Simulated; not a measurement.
# ZrB (Fm-3m): notebook

One crystal, ZrB, is run at these levels: PBEsol; tasks: single point, equation of state.

All numbers are computed with an electronic-structure code; they aren't measurements. Logs are shortened: lines on timing, memory, paths and dates and some standing lists are left out, and cuts for length are marked.

### Step 1. The structure

Symmetry: Fm-3m, No. 225, cubic system. The conventional cell has a = 4.650 Å, b = 4.650 Å, c = 4.650 Å, α = 90.00°, β = 90.00°, γ = 90.00°. Zr (site symmetry m-3m) has 6 B at 2.33 Å as nearest neighbours. Around B (site symmetry m-3m) lie 6 Zr at 2.33 Å.

### Step 2. Single point, PBEsol, 11.81 Å³/atom (volume scaled by 0.94)

File input.yaml:

```yaml
crystal:
  lattice:
    - [0.0, 2.2775377028, 2.2775377028]
    - [2.2775377028, 0.0, 2.2775377028]
    - [2.2775377028, 2.2775377028, 0.0]
  atoms:
    - { symbol: Zr, position: [0.0, 0.0, 0.0] }
    - { symbol: B, position: [0.5, 0.5, 0.5] }
hamiltonian:
  xc: pbesol
  pseudopotentials: { kind: paw }
kpoints:
  mp_grid: { grid: [10, 10, 10] }
scf:
  occupations: { method: fermi_dirac, width: 0.05 }
output:
  forces: true
  stress: true
  eigenvalues: true
```

Potentials or basis: built-in PAW.

Launch:

```bash
> dft run input.yaml --threads 2 --pin off --max-ram 5632MiB --backend cpu --events-out ev --progress --plain --runs-dir out
```

Output:

```text
Warning: RAYON_NUM_THREADS=2 ignored (pool sized by the plan → 2); use --threads N
Engine: dft, aarch64-unknown-linux-gnu
Pseudopotentials: kind: paw
Pseudopotential: Zr, paw, valence charge 12, recommended cutoff 420 eV (normal), Zr.paw
Pseudopotential: B, paw, valence charge 3, recommended cutoff 420 eV (normal), B.paw
Functional definition: PBEsol
  exchange = pbesol_x
  correlation = pbesol_c
Crystal: 2 atoms, lattice volume = 23.628 Å³
Basis set: ecut = 420 eV, 459 PW (Γ), exchange–correlation on 48×48×48 points (8 copies of the dense FFT grid, shifted against one another)
Bands: 12, of which v1, the nominal top of the filled ones, is band 8 counted from 1 (7 counted from 0)
Symmetry: 48 space group operations
Space group: Fm-3m (ITA 225), of the structure as read, at distance tolerance 2.9e-5 Å
k-points: 47 of 1000
Non-local potential: Zr, projectors of the file, l = 0: 3, l = 1: 2, l = 2: 2, l = 3: 2
Non-local potential: B, projectors of the file, l = 0: 2, l = 1: 2, l = 2: 1
PAW form: soft (Blöchl's): semilocal exchange-correlation on the pseudo side does not see the compensation charge
PAW frozen core: Zr, regenerated for the run's functional, and the local potential with it (the file was generated under x = pbe(κ = 0.804, μ = 0.2195149727645171), c = pbe(β = 0.06672455060314922))
PAW frozen core: B, regenerated for the run's functional, and the local potential with it (the file was generated under x = pbe(κ = 0.804, μ = 0.2195149727645171), c = pbe(β = 0.06672455060314922))
PAW one-centre angular grid: Zr, 590 points (default); XC on 64 Gauss nodes
PAW one-centre angular grid: B, 110 points (default); XC on 64 Gauss nodes
Initial density: superposition of atomic densities (neutral atoms: chi_scale 0, normalization atom), corrected by the library's trained network
Initial wavefunctions: pseudopotential atomic-orbital guess
Functional: x = pbesol(κ = 0.804, μ = 0.12345679012345678), c = pbesol(β = 0.046)
SCF iter   1: F=—  HF=-4281.462434 eV  |F-HF|=—  |Δ(HF+E_count)|=         —  Δρ=8.35e-3  dr2=1.83e-2  ethr=1.77e-3  ⟨swp⟩=5.2  Hψ=2858  notcnv=0
preconditioner: auto → none  [metal: Δε(μ)=0.080 eV  Ē_g=18.570 eV  σ=0.050 eV  W_gap=0.36  n_scr=8 (ndim 8)  ℏωp=27.5 eV  f_vac=0.000  D(μ)=0.69/eV (n_scr^D=0)  sad-step TF]
SCF iter   2: F=—  HF=-4281.457909 eV  |F-HF|=—  |Δ(HF+E_count)|=   4.53e-3  Δρ=4.54e-3  dr2=5.10e-3  ethr=1.22e-4  ⟨swp⟩=1.4  Hψ=958  notcnv=0  defer=5
SCF iter   3: F=—  HF=-4281.456256 eV  |F-HF|=—  |Δ(HF+E_count)|=   1.65e-3  Δρ=8.25e-4  dr2=2.23e-4  ethr=3.40e-5  ⟨swp⟩=2.4  Hψ=707  notcnv=0  defer=5
SCF iter   4: F=—  HF=-4281.456188 eV  |F-HF|=—  |Δ(HF+E_count)|=   6.75e-5  Δρ=1.53e-4  dr2=4.68e-6  ethr=1.49e-6  ⟨swp⟩=2.2  Hψ=745  notcnv=0  defer=5
SCF iter   5: F=—  HF=-4281.456187 eV  |F-HF|=—  |Δ(HF+E_count)|=   1.65e-6  Δρ=2.49e-5  dr2=1.08e-7  ethr=3.12e-8  ⟨swp⟩=2.4  Hψ=793  notcnv=0  defer=5
SCF iter   6: F=-4281.456187 eV  HF=-4281.456187 eV  |F-HF|=1.41e-10  |Δ(HF+E_count)|=   3.29e-8  Δρ=2.26e-6  dr2=4.43e-10  ethr=6.67e-10  ⟨swp⟩=4.9  Hψ=1989  notcnv=0
SCF 1 converged in 6 iterations: F = -4281.456187 eV  dr2 = 4.43e-10
SCF converged after 6 iterations
Free energy (F): -4281.456187 eV
Harris-Foulkes:  -4281.456187 eV  (|F-HF|=1.41e-10)
Internal energy: -4281.449261 eV  (E = F + TS)
E sigma→0 (E₀):  -4281.452724 eV
Entropy (-TS):   -0.006925 eV (-3.463 meV/atom)
Fermi energy:    15.464384 eV
--- Per-component energies (eV) ---
  E_band       = -25.735620
  E_kinetic    = 392.552228
  E_local      = -532.497329  (includes V_loc(G=0)·N_el)
  E_nonlocal   = 94.878658
  E_hartree    = 169.273210
  E_xc         = -196.864581
  E_vxc        = -234.254654  (∫ρ·V_xc dr)
  E_paw        = -2976.179281  (= ΣΔE_a)
  E_vpaw       = -84.960775  (= ΣTr[D̂ρ^β])
  E_aug_tail   = 0.000020  (compensation charges beyond the density's cutoff)
  E_ewald      = -1232.792618
  E_core_change = 0.180431  (= ΣΔE_core)
  E_smearing   = -0.006925  (= −TS)
  E_closure    = 0.000000  (closes the sum)
  Σ components = -4281.456187   (vs F -4281.456187, Δ=0.00e0)
--- Forces (eV/Å), atoms counted from 1 ---
  atom   1  Zr    -0.00000000    -0.00000000    -0.00000000
  atom   2  B      0.00000000    -0.00000000    -0.00000000
  max |Σ_I F_I| component: 3.29e-31 eV/Å
--- Stress (GPa, compression-positive) ---
       47.947452       0.000000      -0.000000
       -0.000000      47.947452       0.000000
       -0.000000      -0.000000      47.947452
  P = ⅓ Tr σ = 47.9475 GPa (479.475 kbar)
--- Band table (eV; the first three rows and the last of 47) ---
  k-point 0: bands = ["-30.9340", "-8.6504", "-8.6504", "-8.6504", "7.0810", "17.4116", "17.4116", "17.4116", "19.3854", "19.3854", "19.4617", "19.4617"]
  k-point 1: bands = ["-30.9189", "-8.7749", "-8.6615", "-8.6615", "7.3792", "16.6220", "17.1234", "17.1234", "18.1626", "18.1626", "19.8563", "21.5522"]
  k-point 2: bands = ["-30.8792", "-9.0889", "-8.6903", "-8.6903", "8.1871", "15.2589", "15.8543", "15.8543", "18.7021", "18.7021", "20.3590", "23.9576"]
  k-point 46: bands = ["-30.7190", "-9.5042", "-9.3004", "-9.0788", "9.8104", "14.3735", "14.7664", "14.7826", "20.1660", "21.7401", "22.9223", "24.2538"]
```

Wall time 0.7 s (2 threads of Arm Neoverse V1, shared host); peak memory 0.28 GiB.

Results:

- Free energy: -4281.4562 eV
- Pressure: 47.9 GPa
- Band gap on the k mesh: none (metal or under the smearing width)

Caveat: the PAW data sets come from PBE, with cores solved anew for the run's functional, which leaves a small shift of forces and pressure.

### Step 3. Single point, PBEsol, 12.07 Å³/atom (volume scaled by 0.96)

Edit input.yaml of step 2 so:

```diff
@@ -2,5 +2,5 @@
   lattice:
-    - [0.0, 2.2775377028, 2.2775377028]
-    - [2.2775377028, 0.0, 2.2775377028]
-    - [2.2775377028, 2.2775377028, 0.0]
+    - [0.0, 2.2935772291, 2.2935772291]
+    - [2.2935772291, 0.0, 2.2935772291]
+    - [2.2935772291, 2.2935772291, 0.0]
   atoms:
```

Potentials or basis: built-in PAW.

Launch:

```bash
> dft run input.yaml --threads 2 --pin off --max-ram 5632MiB --backend cpu --events-out ev --progress --plain --runs-dir out
```

It took 0.72 s on 2 threads of Arm Neoverse V1, shared host; peak memory 0.28 GiB.

Results (log left out):

```
Free energy            : -4281.5959 eV
Pressure               : 41.2 GPa
Band gap on the k mesh : none (metal or under the smearing width)
```

Caveat: the PAW data sets come from PBE, with cores solved anew for the run's functional, which leaves a small shift of forces and pressure.

### Step 4. Single point, PBEsol, 12.32 Å³/atom (volume scaled by 0.98)

Edit input.yaml of step 3 so:

```diff
@@ -2,5 +2,5 @@
   lattice:
-    - [0.0, 2.2935772291, 2.2935772291]
-    - [2.2935772291, 0.0, 2.2935772291]
-    - [2.2935772291, 2.2935772291, 0.0]
+    - [0.0, 2.309395503, 2.309395503]
+    - [2.309395503, 0.0, 2.309395503]
+    - [2.309395503, 2.309395503, 0.0]
   atoms:
```

Launch:

```bash
> dft run input.yaml --threads 2 --pin off --max-ram 5632MiB --backend cpu --events-out ev --progress --plain --runs-dir out
```

Wall time 0.72 s (2 threads of Arm Neoverse V1, shared host); peak memory 0.28 GiB.

The run converged. Its results:

```
Free energy            : -4281.7151 eV
Pressure               : 34.9 GPa
Band gap on the k mesh : none (metal or under the smearing width)
```

Caveat: the PAW data sets come from PBE, with cores solved anew for the run's functional, which leaves a small shift of forces and pressure.

### Step 5. Single point, PBEsol, 12.57 Å³/atom

Edit input.yaml of step 4 so:

```diff
@@ -2,5 +2,5 @@
   lattice:
-    - [0.0, 2.309395503, 2.309395503]
-    - [2.309395503, 0.0, 2.309395503]
-    - [2.309395503, 2.309395503, 0.0]
+    - [0.0, 2.325, 2.325]
+    - [2.325, 0.0, 2.325]
+    - [2.325, 2.325, 0.0]
   atoms:
```

Launch:

```bash
> dft run input.yaml --threads 2 --pin off --max-ram 5632MiB --backend cpu --events-out ev --progress --plain --runs-dir out
```

Run time: 0.72 s. Hardware: 2 threads of Arm Neoverse V1, shared host; peak memory 0.28 GiB.

It converged, with:

- Free energy: -4281.8156 eV
- Pressure: 29.2 GPa
- Band gap on the k mesh: none (metal or under the smearing width)

Caveat: the PAW data sets come from PBE, with cores solved anew for the run's functional, which leaves a small shift of forces and pressure.

### Step 6. Single point, PBEsol, 12.82 Å³/atom (volume scaled by 1.02)

Edit input.yaml of step 5 so:

```diff
@@ -2,5 +2,5 @@
   lattice:
-    - [0.0, 2.325, 2.325]
-    - [2.325, 0.0, 2.325]
-    - [2.325, 2.325, 0.0]
+    - [0.0, 2.3403977997, 2.3403977997]
+    - [2.3403977997, 0.0, 2.3403977997]
+    - [2.3403977997, 2.3403977997, 0.0]
   atoms:
```

Potentials or basis: built-in PAW.

Launch:

```bash
> dft run input.yaml --threads 2 --pin off --max-ram 5632MiB --backend cpu --events-out ev --progress --plain --runs-dir out
```

Run time: 0.71 s. Hardware: 2 threads of Arm Neoverse V1, shared host; peak memory 0.28 GiB.

The run converged. Its results:

| Property | Result |
| --- | --- |
| Free energy | -4281.8988 eV |
| Pressure | 23.9 GPa |
| Band gap on the k mesh | none (metal or under the smearing width) |

Caveat: the PAW data sets come from PBE, with cores solved anew for the run's functional, which leaves a small shift of forces and pressure.

### Step 7. Single point, PBEsol, 13.07 Å³/atom (volume scaled by 1.04)

Edit input.yaml of step 6 so:

```diff
@@ -2,5 +2,5 @@
   lattice:
-    - [0.0, 2.3403977997, 2.3403977997]
-    - [2.3403977997, 0.0, 2.3403977997]
-    - [2.3403977997, 2.3403977997, 0.0]
+    - [0.0, 2.3555956139, 2.3555956139]
+    - [2.3555956139, 0.0, 2.3555956139]
+    - [2.3555956139, 2.3555956139, 0.0]
   atoms:
```

Launch:

```bash
> dft run input.yaml --threads 2 --pin off --max-ram 5632MiB --backend cpu --events-out ev --progress --plain --runs-dir out
```

Wall time 0.7 s (2 threads of Arm Neoverse V1, shared host); peak memory 0.28 GiB.

The run converged. Its results:

```
Free energy            : -4281.9662 eV
Pressure               : 19.1 GPa
Band gap on the k mesh : none (metal or under the smearing width)
```

Caveat: the PAW data sets come from PBE, with cores solved anew for the run's functional, which leaves a small shift of forces and pressure.

### Step 8. Single point, PBEsol, 13.32 Å³/atom (volume scaled by 1.06)

Edit input.yaml of step 7 so:

```diff
@@ -2,5 +2,5 @@
   lattice:
-    - [0.0, 2.3555956139, 2.3555956139]
-    - [2.3555956139, 0.0, 2.3555956139]
-    - [2.3555956139, 2.3555956139, 0.0]
+    - [0.0, 2.3705998121, 2.3705998121]
+    - [2.3705998121, 0.0, 2.3705998121]
+    - [2.3705998121, 2.3705998121, 0.0]
   atoms:
@@ -19 +19,5 @@
   eigenvalues: true
+  write_density: true
+  write_potential: true
+  elf: true
+  volumetric_format: npy
```

Launch:

```bash
> dft run input.yaml --threads 2 --pin off --max-ram 5632MiB --backend cpu --events-out ev --progress --plain --runs-dir out
```

Run time: 0.87 s. Hardware: 2 threads of Arm Neoverse V1, shared host; peak memory 0.29 GiB.

Results (log left out):

* Free energy: -4282.0191 eV
* Pressure: 14.7 GPa
* Band gap on the k mesh: none (metal or under the smearing width)

Caveat: the PAW data sets come from PBE, with cores solved anew for the run's functional, which leaves a small shift of forces and pressure.

### Step 9. Equation of state, PBEsol

Potentials or basis: built-in PAW.

No new run: the results of the series are fitted here.

Results:

```
Equilibrium volume : 14.35 Å³/atom (rough: see the caveat)
Bulk modulus       : 172 GPa (rough)
```

Energy against volume, from the lowest point:
```tsv
volume (Å³/atom)	energy (meV/atom)
11.814	281.46
12.065	211.61
12.317	151.99
12.568	101.77
12.819	60.17
13.071	26.47
13.322	0.00
```

Caveat: the minimum lies near or beyond the end of the volumes run.
